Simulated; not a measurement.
Geometry optimisation, DFT PBE, scalar-relativistic, plane waves, PAW.

Input:

```yaml
crystal:
  lattice:
    - [0.0, 4.3089, 4.3089]
    - [4.3089, 0.0, 4.3089]
    - [4.3089, 4.3089, 0.0]
  atoms:
    - { symbol: Mg, position: [0.0, 0.0, 0.0] }
    - { symbol: O, position: [0.25, 0.25, 0.25] }
    - { symbol: Mg, position: [0.0, 0.0, 0.5] }
    - { symbol: O, position: [0.25, 0.25, 0.75] }
    - { symbol: Mg, position: [0.0, 0.5, 0.0] }
    - { symbol: O, position: [0.25, 0.75, 0.25] }
    - { symbol: Mg, position: [0.0, 0.5, 0.5] }
    - { symbol: O, position: [0.25, 0.75, 0.75] }
    - { symbol: Mg, position: [0.5, 0.0, 0.0] }
    - { symbol: O, position: [0.75, 0.25, 0.25] }
    - { symbol: Mg, position: [0.5, 0.0, 0.5] }
    - { symbol: O, position: [0.75, 0.25, 0.75] }
    - { symbol: Mg, position: [0.5, 0.5, 0.0] }
    - { symbol: O, position: [0.75, 0.75, 0.25] }
    - { symbol: Mg, position: [0.5, 0.5, 0.5] }
    - { symbol: O, position: [0.75, 0.75, 0.75] }
    - { symbol: Na, position: [0.1155168, 0.1295116, 0.1316002] }
total_charge: 1
basis:
  ecutwfc: 420.0
kpoints:
  mp_grid: { grid: [2, 2, 2] }
hamiltonian:
  xc: pbe
  pseudopotentials: { kind: paw, paw: { folder: soft_1 } }
scf:
  occupations: { method: fermi_dirac, width: 0.05 }
  lower_state_search: "off"
relax:
  f_tol: 0.08
  max_steps: 25
  adjacent_minimum: "off"
```

Launched with:

```bash
$ dft run input.yaml --threads 1 --pin off --max-ram 3072MiB --backend cpu --events-out ev --progress --plain --runs-dir out
```

Q: Where does it end, and by what steps?

A: The run converged. Limits of this set-up: coarse k mesh, a small cell, in which the defect meets its images, charged cell in a uniform background, uncorrected. After 5 steps the energy has fallen by 3.113 eV; Mg3 moved furthest, 0.23 Å.

| step | energy less start (eV) | largest force component (eV/Å) | accepted |
| --- | --- | --- | --- |
| 0 | 0.0000 | 3.897 | yes |
| 1 | -1.9428 | 2.147 | yes |
| 2 | -3.0761 | 0.286 | yes |
| 3 | -3.1101 | 0.166 | yes |
| 4 | -3.1111 | 0.111 | yes |
| 5 | -3.1127 | 0.002 | yes |

```xyz
17
Lattice="0.0000 4.3089 4.3089 4.3089 0.0000 4.3089 4.3089 4.3089 0.0000" Properties=species:S:1:pos:R:3
Mg -0.128 -0.131 -0.131
O 2.211 2.208 2.208
Mg 2.287 2.285 -0.132
O 4.258 4.254 2.207
Mg 2.287 -0.131 2.284
O 4.258 2.208 4.254
Mg 4.291 2.174 2.174
O 6.473 4.301 4.300
Mg -0.127 2.284 2.283
O 2.212 4.253 4.253
Mg 2.178 4.288 2.174
O 4.304 6.470 4.300
Mg 2.178 2.174 4.287
O 4.304 4.301 6.469
Mg 4.291 4.288 4.287
O 6.473 6.470 6.469
Na 1.081 1.076 1.076
```

Whether the end is a true minimum wasn't checked by a vibrational analysis.

Run time: 29 s on 1 thread of Arm Neoverse V2 (shared host), peak memory 0.44 GiB.
